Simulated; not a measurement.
# Ga2S3: field gradients as cell or settings change, part 2 of 4

More tests of how the quadrupolar parameters of Ga2S3 respond to changes of cell, atoms or settings. The cell is a structure deposited in the COD. Its positions were relaxed in an earlier run. Planned: z stretched by -3 %, ions relaxed; z stretched by -2 %, ions relaxed; z stretched by -1 %, ions relaxed; z stretched by +1 %, ions relaxed.

DFT, PBE, plane-wave PAW, default files, scalar-relativistic, frozen cores. Earlier steps stand in the parts before.

## 3. Z stretched by -2 %, ions relaxed

File input.yaml:

```yaml
crystal:
  lattice:
    - [5.5535, -3.1975, 0.0]
    - [5.5535, 3.1975, 0.0]
    - [-3.63392, 0.0, 5.8872716]
  atoms:
    - { symbol: Ga, position: [0.6386683505, 0.4442381338, 0.1242339286] }
    - { symbol: Ga, position: [0.4442381338, 0.6386683505, 0.6242339286] }
    - { symbol: Ga, position: [0.2678931884, 0.1322479523, 0.1157895602] }
    - { symbol: Ga, position: [0.1322479523, 0.2678931884, 0.6157895602] }
    - { symbol: S, position: [0.9080020432, 0.0765046776, 0.9804001656] }
    - { symbol: S, position: [0.0765046776, 0.9080020432, 0.4804001656] }
    - { symbol: S, position: [0.4373129317, 0.2396742612, 0.5025791082] }
    - { symbol: S, position: [0.2396742612, 0.4373129317, 1.0025791082] }
    - { symbol: S, position: [0.5952310145, 0.7588074468, 0.0098072374] }
    - { symbol: S, position: [0.7588074468, 0.5952310145, 0.5098072374] }
kpoints:
  mp_grid: { grid: [8, 8, 7] }
scf:
  occupations: { method: fermi_dirac, width: 0.02 }
hamiltonian:
  xc: pbe
  pseudopotentials: { kind: paw, frozen_core: stored }
output:
  forces: true
  stress: true
  populations: true
  efg: { quadrupole_moments_barn: { Ga: 0.107, S: -0.0694 } }
relax:
  f_tol: 0.02
  max_steps: 60
```

Run with:

```console
> dft run input.yaml --threads 4 --pin off --max-ram 8192MiB --backend cpu --events-out ev --progress --plain --runs-dir out
```

The program printed:

```text
Warning: output.stress: scf.convergence.dr2_threshold = 1e-7 eV (the SCF's general default) is looser than the 1e-9 eV advised for a printed stress (1e-10 eV for each atom of the cell: 10). What an SCF threshold leaves in a stress goes as its square root, and in the free energy as the threshold itself, and one threshold admits the most on a small cell: of the crystals measured, under no hybrid functional and no lock of the moments, on runs that ended without the residual-converged pass, on stresses that held no estimate of that error, the worst erred by over 100 MPa in a component at 1e-7 eV an atom and by under 5 at 1e-10. Every solve of this run answers to scf.convergence.dr2_threshold, and the tensor of one is reported: a single SCF on the reported geometry and on this run's grids (its basis.xc_grid and basis.ecutrho_ratio typed), with scf.convergence.dr2_threshold at 1e-9 eV or tighter, prints it and tightens no other solve. Else set scf.convergence.dr2_threshold to 1e-9 eV or tighter. The threshold is an SCF's pass mark: one that does not reach it within its budget of iterations ends unconverged, or closes short of it on a stop that the run arms, and scf.convergence.dr2_threshold's page says what that costs each kind of run
Warning: RAYON_NUM_THREADS=4 ignored (pool sized by the plan → 4); use --threads N
Engine: dft, x86_64-unknown-linux-gnu
Pseudopotentials: kind: paw
Pseudopotential: Ga, paw, valence charge 13, recommended cutoff 420 eV (normal), Ga.paw
Pseudopotential: S, paw, valence charge 6, recommended cutoff 420 eV (normal), S.paw
Functional definition: PBE
  parameter kappa = 0.804
  parameter beta = 0.06672455060314922
  exchange = pbe_x(kappa = kappa, mu = beta*pi^2/3)
  correlation = pbe_c(beta = beta)
Crystal: 10 atoms, lattice volume = 209.084 Å³
Basis set: ecut = 420 eV, 4133 PW (Γ), exchange–correlation on 90×90×96 points (8 copies of the dense FFT grid, shifted against one another)
Bands: 54, of which v1, the nominal top of the filled ones, is band 44 counted from 1 (43 counted from 0)
Symmetry: 2 space group operations
Space group: Cc (ITA 9), of the structure as read, at distance tolerance 5.9e-5 Å
k-points: 129 of 448 (time reversal used)
Non-local potential: Ga, projectors of the file, l = 0: 2, l = 1: 2, l = 2: 3, l = 3: 1
Non-local potential: S, projectors of the file, l = 0: 2, l = 1: 2, l = 2: 2
PAW form: soft (Blöchl's): semilocal exchange-correlation on the pseudo side does not see the compensation charge
PAW one-centre angular grid: Ga, 590 points (default); XC on 64 Gauss nodes
PAW one-centre angular grid: S, 110 points (default); XC on 64 Gauss nodes
Initial density: superposition of atomic densities (neutral atoms: chi_scale 0, normalization atom), corrected by the library's trained network
Initial wavefunctions: pseudopotential atomic-orbital guess
Functional: x = pbe(κ = 0.804, μ = 0.2195149727645171), c = pbe(β = 0.06672455060314922)
SCF iter   1: F=—  HF=-20550.926949 eV  |F-HF|=—  |Δ(HF+E_count)|=         —  Δρ=9.43e-4  dr2=1.43e-3  ethr=1.77e-3  ⟨swp⟩=6.7  Hψ=27595  notcnv=0  defer=4
preconditioner: auto → Resta (q_TF=auto, 2.362 Å⁻¹)  ε∞=4.0  [insulator: Δε(μ)=1.876 eV  Ē_g=13.914 eV  σ=0.020 eV  W_gap=1.00  n_scr=52 (ndim 8)  ℏωp=24.1 eV  f_vac=0.018  D(μ)=0.00/eV (n_scr^D=0)  ε∞_Penn≈4.0]
SCF iter   2: F=—  HF=-20550.927448 eV  |F-HF|=—  |Δ(HF+E_count)|=   4.98e-4  Δρ=5.42e-4  dr2=5.14e-4  ethr=1.63e-6  ⟨swp⟩=2.0  Hψ=14128  notcnv=0  defer=385
SCF iter   3: F=—  HF=-20550.927945 eV  |F-HF|=—  |Δ(HF+E_count)|=   4.97e-4  Δρ=1.82e-4  dr2=7.09e-5  ethr=5.84e-7  ⟨swp⟩=3.0  Hψ=11922  notcnv=0  defer=385
SCF iter   4: F=—  HF=-20550.927930 eV  |F-HF|=—  |Δ(HF+E_count)|=   1.53e-5  Δρ=6.68e-5  dr2=1.14e-5  ethr=8.06e-8  ⟨swp⟩=2.0  Hψ=11922  notcnv=0  defer=385
iter 5 did not close the SCF: its close was put off for the readings that it lacked (scf_convergence_deferred on its scf_iter line)
SCF iter   5: F=-20550.927932 eV  HF=-20550.927935 eV  |F-HF|=2.62e-6  |Δ(HF+E_count)|=   5.00e-6  Δρ=3.35e-5  dr2=1.95e-6  ethr=1.29e-8  ⟨swp⟩=2.0  Hψ=11922  notcnv=0  defer=385
SCF iter   6: F=-20550.927935 eV  HF=-20550.927934 eV  |F-HF|=2.43e-7  |Δ(HF+E_count)|=   2.79e-7  Δρ=9.16e-6  dr2=1.92e-7  ethr=2.22e-9  ⟨swp⟩=2.0  Hψ=23067  notcnv=0
SCF 1 converged in 6 iterations: F = -20550.927935 eV  dr2 = 1.92e-7
relax step   1: F+E_penalty+E_count = -20550.92793468 eV  Δ(F+E_penalty+E_count) = +0.000e0 eV  max|allowed force component| = 2.550e-1 eV/Å  Δτ_max = 0.0000 Å  (6 SCF iters, dr2 threshold 1.00e-5 eV, accepted)
Initial density: handed on by an earlier stage of this run
Initial wavefunctions: those handed on with the density
iter 1 solved again at ethr=1.94e-6 eV; its pass at ethr=3.10e-3 eV (dr2=1.71e-3 eV) is discarded
SCF iter   1: F=—  HF=-20550.941054 eV  |F-HF|=—  |Δ(HF+E_count)|=         —  Δρ=1.29e-3  dr2=1.83e-3  ethr=1.94e-6  ⟨swp⟩=2.0  Hψ=20296  notcnv=0  defer=716
preconditioner: auto → Resta (q_TF=auto, 2.362 Å⁻¹)  ε∞=4.0  [insulator: Δε(μ)=1.861 eV  Ē_g=13.887 eV  σ=0.020 eV  W_gap=1.00  n_scr=52 (ndim 8)  ℏωp=24.1 eV  f_vac=0.018  D(μ)=0.00/eV (n_scr^D=0)  ε∞_Penn≈4.0]
SCF iter   2: F=—  HF=-20550.940747 eV  |F-HF|=—  |Δ(HF+E_count)|=   3.07e-4  Δρ=6.87e-4  dr2=5.40e-4  ethr=1.94e-6  ⟨swp⟩=1.0  Hψ=6250  notcnv=0  defer=716
SCF iter   3: F=—  HF=-20550.940676 eV  |F-HF|=—  |Δ(HF+E_count)|=   7.13e-5  Δρ=7.64e-5  dr2=1.90e-5  ethr=6.14e-7  ⟨swp⟩=2.8  Hψ=13121  notcnv=0  defer=716
SCF iter   4: F=-20550.940673 eV  HF=-20550.940676 eV  |F-HF|=2.59e-6  |Δ(HF+E_count)|=   1.33e-7  Δρ=4.02e-5  dr2=3.03e-6  ethr=4.62e-9  ⟨swp⟩=4.0  Hψ=24512  notcnv=0
SCF 2 converged in 4 iterations: F = -20550.940673 eV  dr2 = 3.03e-6
relax step   2: F+E_penalty+E_count = -20550.94067333 eV  Δ(F+E_penalty+E_count) = -1.274e-2 eV  max|allowed force component| = 1.034e-1 eV/Å  Δτ_max = 0.0209 Å  (4 SCF iters, dr2 threshold 4.06e-6 eV, accepted)
SCF iter   1: F=—  HF=-20550.943374 eV  |F-HF|=—  |Δ(HF+E_count)|=         —  Δρ=7.40e-4  dr2=5.76e-4  ethr=5.05e-6  ⟨swp⟩=3.1  Hψ=15994  notcnv=0  defer=720
preconditioner: auto → Resta (q_TF=auto, 2.362 Å⁻¹)  ε∞=4.0  [insulator: Δε(μ)=1.864 eV  Ē_g=13.879 eV  σ=0.020 eV  W_gap=1.00  n_scr=52 (ndim 8)  ℏωp=24.1 eV  f_vac=0.019  D(μ)=0.00/eV (n_scr^D=0)  ε∞_Penn≈4.0]
SCF iter   2: F=—  HF=-20550.943288 eV  |F-HF|=—  |Δ(HF+E_count)|=   8.67e-5  Δρ=3.66e-4  dr2=1.44e-4  ethr=6.54e-7  ⟨swp⟩=2.0  Hψ=13602  notcnv=0  defer=720
SCF iter   3: F=—  HF=-20550.943275 eV  |F-HF|=—  |Δ(HF+E_count)|=   1.30e-5  Δρ=4.96e-5  dr2=4.96e-6  ethr=1.64e-7  ⟨swp⟩=2.1  Hψ=11431  notcnv=0  defer=720
SCF iter   4: F=—  HF=-20550.943277 eV  |F-HF|=—  |Δ(HF+E_count)|=   1.85e-6  Δρ=2.96e-5  dr2=1.41e-6  ethr=7.59e-10  ⟨swp⟩=4.8  Hψ=25209  notcnv=0
SCF iter   5: F=-20550.943275 eV  HF=-20550.943275 eV  |F-HF|=7.79e-8  |Δ(HF+E_count)|=   1.31e-6  Δρ=6.77e-6  dr2=1.00e-7  ethr=7.59e-10  ⟨swp⟩=4.0  Hψ=24510  notcnv=0
SCF 3 converged in 5 iterations: F = -20550.943275 eV  dr2 = 1.00e-7
relax step   3: F+E_penalty+E_count = -20550.94327543 eV  Δ(F+E_penalty+E_count) = -2.602e-3 eV  max|allowed force component| = 2.619e-2 eV/Å  Δτ_max = 0.0104 Å  (5 SCF iters, dr2 threshold 6.68e-7 eV, accepted)
SCF iter   1: F=—  HF=-20550.943817 eV  |F-HF|=—  |Δ(HF+E_count)|=         —  Δρ=1.22e-3  dr2=1.08e-3  ethr=1.23e-5  ⟨swp⟩=3.8  Hψ=18596  notcnv=0  defer=725
preconditioner: auto → Resta (q_TF=auto, 2.362 Å⁻¹)  ε∞=4.0  [insulator: Δε(μ)=1.852 eV  Ē_g=13.880 eV  σ=0.020 eV  W_gap=1.00  n_scr=52 (ndim 8)  ℏωp=24.1 eV  f_vac=0.019  D(μ)=0.00/eV (n_scr^D=0)  ε∞_Penn≈4.0]
SCF iter   2: F=—  HF=-20550.943613 eV  |F-HF|=—  |Δ(HF+E_count)|=   2.05e-4  Δρ=5.95e-4  dr2=2.62e-4  ethr=1.22e-6  ⟨swp⟩=2.0  Hψ=13271  notcnv=0  defer=725
SCF iter   3: F=—  HF=-20550.943599 eV  |F-HF|=—  |Δ(HF+E_count)|=   1.36e-5  Δρ=6.05e-5  dr2=8.91e-6  ethr=2.98e-7  ⟨swp⟩=2.9  Hψ=11557  notcnv=0  defer=725
SCF iter   4: F=—  HF=-20550.943622 eV  |F-HF|=—  |Δ(HF+E_count)|=   2.27e-5  Δρ=1.88e-5  dr2=1.04e-6  ethr=1.01e-8  ⟨swp⟩=2.0  Hψ=8859  notcnv=0  defer=725
SCF iter   5: F=—  HF=-20550.943622 eV  |F-HF|=—  |Δ(HF+E_count)|=   4.97e-8  Δρ=7.91e-6  dr2=1.20e-7  ethr=1.18e-9  ⟨swp⟩=2.0  Hψ=11917  notcnv=0  defer=725
SCF iter   6: F=-20550.943622 eV  HF=-20550.943622 eV  |F-HF|=6.84e-9  |Δ(HF+E_count)|=   1.72e-8  Δρ=3.65e-6  dr2=3.11e-8  ethr=1.14e-10  ⟨swp⟩=4.0  Hψ=24510  notcnv=0
SCF 4 converged in 6 iterations: F = -20550.943622 eV  dr2 = 3.11e-8
relax step   4: F+E_penalty+E_count = -20550.94362181 eV  Δ(F+E_penalty+E_count) = -3.464e-4 eV  max|allowed force component| = 1.254e-2 eV/Å  Δτ_max = 0.0135 Å  (6 SCF iters, accepted)
NSCF: frozen V_eff on 129 k-points
the band table was solved once a step of the walk had ended and its energy, with any forces and stress, was formed, with the checks that follow a solve (35842 applications of the Hamiltonian). They found nothing against the state; the energy, forces and stress were not computed again (output.eigenvalues in the input reference)
SCF converged after 6 iterations
Free energy (F): -20550.943622 eV
Harris-Foulkes:  -20550.943622 eV  (|F-HF|=6.84e-9)
Internal energy: -20550.943622 eV  (E = F + TS)
E sigma→0 (E₀):  -20550.943622 eV
Fermi energy:    7.060846 eV
--- Per-component energies (eV) ---
  E_band       = -327.065238
  E_kinetic    = 1104.121694
  E_local      = -9913.496339  (includes V_loc(G=0)·N_el)
  E_nonlocal   = 1879.567006
  E_hartree    = 4524.242527
  E_xc         = -857.133224
  E_vxc        = -754.423542  (∫ρ·V_xc dr)
  E_paw        = -11567.194573  (= ΣΔE_a)
  E_vpaw       = -1691.309440  (= ΣTr[D̂ρ^β])
  E_aug_tail   = -0.000456  (compensation charges beyond the density's cutoff)
  E_ewald      = -5721.050258
  E_smearing   = -0.000000  (= −TS)
  E_closure    = 0.000000  (closes the sum)
  Σ components = -20550.943622   (vs F -20550.943622, Δ=0.00e0)
--- Forces (eV/Å), atoms counted from 1 ---
  atom   1  Ga    -0.00831185    -0.00754530    -0.00094221
  atom   2  Ga    -0.00831185     0.00754530    -0.00094221
  atom   3  Ga    -0.00416436     0.01253732    -0.00611398
  atom   4  Ga    -0.00416436    -0.01253732    -0.00611398
  atom   5  S      0.00906582     0.00196567     0.00669373
  atom   6  S      0.00906582    -0.00196567     0.00669373
  atom   7  S      0.00331077    -0.00717244    -0.00298129
  atom   8  S      0.00331077     0.00717244    -0.00298129
  atom   9  S      0.00009631    -0.00279803     0.00328462
  atom  10  S      0.00009631     0.00279803     0.00328462
  max |Σ_I F_I| component: 1.18e-4 eV/Å
--- Stress (GPa, compression-positive) ---
        2.751311      -0.000000      -0.076582
       -0.000000       2.877712       0.000000
       -0.076582       0.000000       4.981105
  P = ⅓ Tr σ = 3.5367 GPa (35.367 kbar)
--- PAW observables at the nuclei: V_zz in 10²¹ V/m², potentials from the cell's mean, atoms counted from 1 ---
  atom   1  Ga V_zz =    -5.156234   η = 0.3193   by run symmetry: allowed   C_q = -13.3405 MHz
            electrostatic potential = -4128.773426 V   contact ρ = none
  atom   2  Ga V_zz =    -5.156234   η = 0.3193   by run symmetry: allowed   C_q = -13.3405 MHz
            electrostatic potential = -4128.773426 V   contact ρ = none
  atom   3  Ga V_zz =    -5.355374   η = 0.1511   by run symmetry: allowed   C_q = -13.8557 MHz
            electrostatic potential = -4128.771232 V   contact ρ = none
  atom   4  Ga V_zz =    -5.355374   η = 0.1511   by run symmetry: allowed   C_q = -13.8557 MHz
            electrostatic potential = -4128.771232 V   contact ρ = none
  atom   5  S  V_zz =   -15.214945   η = 0.5011   by run symmetry: allowed   C_q = +25.5320 MHz
            electrostatic potential = -1633.235882 V   contact ρ = none
  atom   6  S  V_zz =   -15.214945   η = 0.5011   by run symmetry: allowed   C_q = +25.5320 MHz
            electrostatic potential = -1633.235882 V   contact ρ = none
  atom   7  S  V_zz =    -8.777229   η = 0.1650   by run symmetry: allowed   C_q = +14.7289 MHz
            electrostatic potential = -1632.302936 V   contact ρ = none
  atom   8  S  V_zz =    -8.777229   η = 0.1650   by run symmetry: allowed   C_q = +14.7289 MHz
            electrostatic potential = -1632.302936 V   contact ρ = none
  atom   9  S  V_zz =    -8.787928   η = 0.0740   by run symmetry: allowed   C_q = +14.7469 MHz
            electrostatic potential = -1632.342866 V   contact ρ = none
  atom  10  S  V_zz =    -8.787928   η = 0.0740   by run symmetry: allowed   C_q = +14.7469 MHz
            electrostatic potential = -1632.342866 V   contact ρ = none
--- Band table (eV; the first three rows and the last of 129) ---
  k-point 0: bands = ["-9.0281", "-8.9917", "-8.9905", "-8.9348", "-8.8874", "-8.7353", "-8.7291", "-8.7215", "-8.7089", "-8.7043", "-8.6905", "-8.6715", "-8.6390", "-8.6304", "-8.6291", "-8.6284", "-8.6247", "-8.6181", "-8.6107", "-8.6091", "-8.1945", "-6.2834", "-6.1748", "-6.1672", "-5.5453", "-5.4583", "-1.0708", "-0.9858", "-0.8895", "1.3809", "1.4119", "1.6399", "2.2754", "2.3144", "2.4632", "3.3800", "3.4955", "3.9984", "4.3802", "4.5990", "4.9365", "5.3793", "5.5174", "6.1251", "7.9733", "8.1611", "9.3088", "9.5811", "10.3180", "10.7615", "11.2661", "11.3065", "11.4906", "11.9305"]
  k-point 1: bands = ["-9.0228", "-8.9935", "-8.9916", "-8.9368", "-8.8856", "-8.7545", "-8.7349", "-8.7209", "-8.7104", "-8.7050", "-8.6884", "-8.6720", "-8.6401", "-8.6298", "-8.6298", "-8.6264", "-8.6262", "-8.6178", "-8.6096", "-8.6086", "-8.1104", "-6.4247", "-6.1775", "-6.1700", "-5.5303", "-5.4615", "-1.0212", "-0.9614", "-0.6534", "1.2674", "1.4886", "1.8486", "1.9587", "2.3684", "2.7227", "3.0217", "3.2932", "4.0354", "4.4087", "4.6018", "4.9515", "5.2449", "5.4777", "5.9183", "8.2113", "8.3199", "9.3796", "9.6092", "9.8284", "11.2081", "11.3120", "11.3245", "11.5545", "12.1054"]
  k-point 2: bands = ["-9.0089", "-8.9974", "-8.9930", "-8.9441", "-8.8796", "-8.8022", "-8.7340", "-8.7212", "-8.7129", "-8.7067", "-8.6840", "-8.6734", "-8.6409", "-8.6341", "-8.6276", "-8.6258", "-8.6224", "-8.6186", "-8.6098", "-8.6058", "-7.8880", "-6.7656", "-6.1826", "-6.1767", "-5.5073", "-5.4698", "-0.8939", "-0.8535", "-0.0881", "1.1787", "1.5401", "1.6091", "2.1839", "2.4055", "2.6105", "2.9024", "3.1361", "3.6200", "4.3026", "4.6255", "4.9280", "4.9409", "5.3814", "5.6812", "8.4099", "8.8428", "9.4472", "9.7065", "9.8915", "10.8513", "11.2346", "11.5971", "11.6486", "11.8739"]
  k-point 128: bands = ["-9.0191", "-9.0065", "-8.9527", "-8.9440", "-8.8794", "-8.8703", "-8.7175", "-8.7155", "-8.7026", "-8.6999", "-8.6855", "-8.6826", "-8.6414", "-8.6413", "-8.6339", "-8.6297", "-8.6181", "-8.6133", "-8.6078", "-8.6050", "-7.3334", "-7.1771", "-6.3811", "-6.1513", "-5.6250", "-5.5606", "-0.9940", "-0.7691", "0.3260", "0.5604", "1.6287", "1.9559", "2.6419", "2.7744", "3.0063", "3.2633", "3.5519", "3.7545", "4.1478", "4.1700", "4.4601", "4.5800", "5.3401", "5.5666", "8.5017", "8.6905", "9.2928", "9.3941", "9.9827", "10.0895", "10.7395", "10.8293", "11.1586", "11.1997"]
--- Relaxed structure (4 steps of the walk, 4 accepted, 0 SCFs on fresh bases) ---
  F+E_penalty+E_count = -20550.94362181 eV   max|allowed force component| = 1.254e-2 eV/Å
  atoms:
    - { symbol: Ga, position: [0.6389288838439288, 0.4431264885511842, 0.1217289408651169] }
    - { symbol: Ga, position: [0.44312648855118425, 0.6389288838439289, 0.621728940865117] }
    - { symbol: Ga, position: [0.268344267517679, 0.1299044465801603, 0.11454852982380641] }
    - { symbol: Ga, position: [0.12990444658016032, 0.268344267517679, 0.6145485298238064] }
    - { symbol: S, position: [0.9079350899824041, 0.07367586789710848, 0.9778906715938451] }
    - { symbol: S, position: [0.0736758678971085, 0.9079350899824041, 0.47789067159384524] }
    - { symbol: S, position: [0.43871750440272855, 0.24015244243873146, 0.5064505371055605] }
    - { symbol: S, position: [0.24015244243873146, 0.43871750440272855, 1.0064505371055605] }
    - { symbol: S, position: [0.5983039374975394, 0.7594910712885357, 0.012191320611670949] }
    - { symbol: S, position: [0.7594910712885355, 0.5983039374975393, 0.5121913206116709] }
--- Löwdin populations: 10 sites ---
  site symbol       q [e]
     0     Ga     12.7028
     1     Ga     12.7028
     2     Ga     12.6903
     3     Ga     12.6903
     4      S      6.2109
     5      S      6.2109
     6      S      6.0980
     7      S      6.0980
     8      S      6.0969
     9      S      6.0969
  spilling = 0.004570 (of n_electrons = 88.000000)
```

It took 55 s on 4 threads of Intel Xeon 6975P-C (Granite Rapids), shared host; peak memory 1.6 GiB.

The steps of the relaxation:

```tsv
step	energy change (eV)	largest force component (eV/Å)
1	0.0000	0.255
2	-0.0127	0.103
3	-0.0153	0.026
4	-0.0157	0.013
```

Atom 7 and its like (S) moved farthest, 0.023 Å; the mean move was 0.018 Å.

The run ends with gap on the mesh 1.85 eV, largest force 0.015 eV/Å, pressure 3.5 GPa.

What changed since step 2 (V_zz in 10²¹ V/m²):

```tsv
site	atoms	V_zz, step 2	V_zz, step 3	η, step 2	η, step 3
Ga1	1, 2	-5.23	-5.16	0.32	0.32
Ga3	3, 4	-5.35	-5.36	0.11	0.15
S5	5, 6	-15.28	-15.21	0.50	0.50
S7	7, 8	-8.57	-8.78	0.21	0.17
S9	9, 10	-8.48	-8.79	0.13	0.07
```

The sizes of the gradients above 0.15 moved by 1.3 % in the median, 4 % at the site that moves most (small gradients counted from 0.15; S9, -8.48 to -8.79). With rigid cores the core electrons don't respond to the crystal's field.

(Continued in part 3 of 4.)
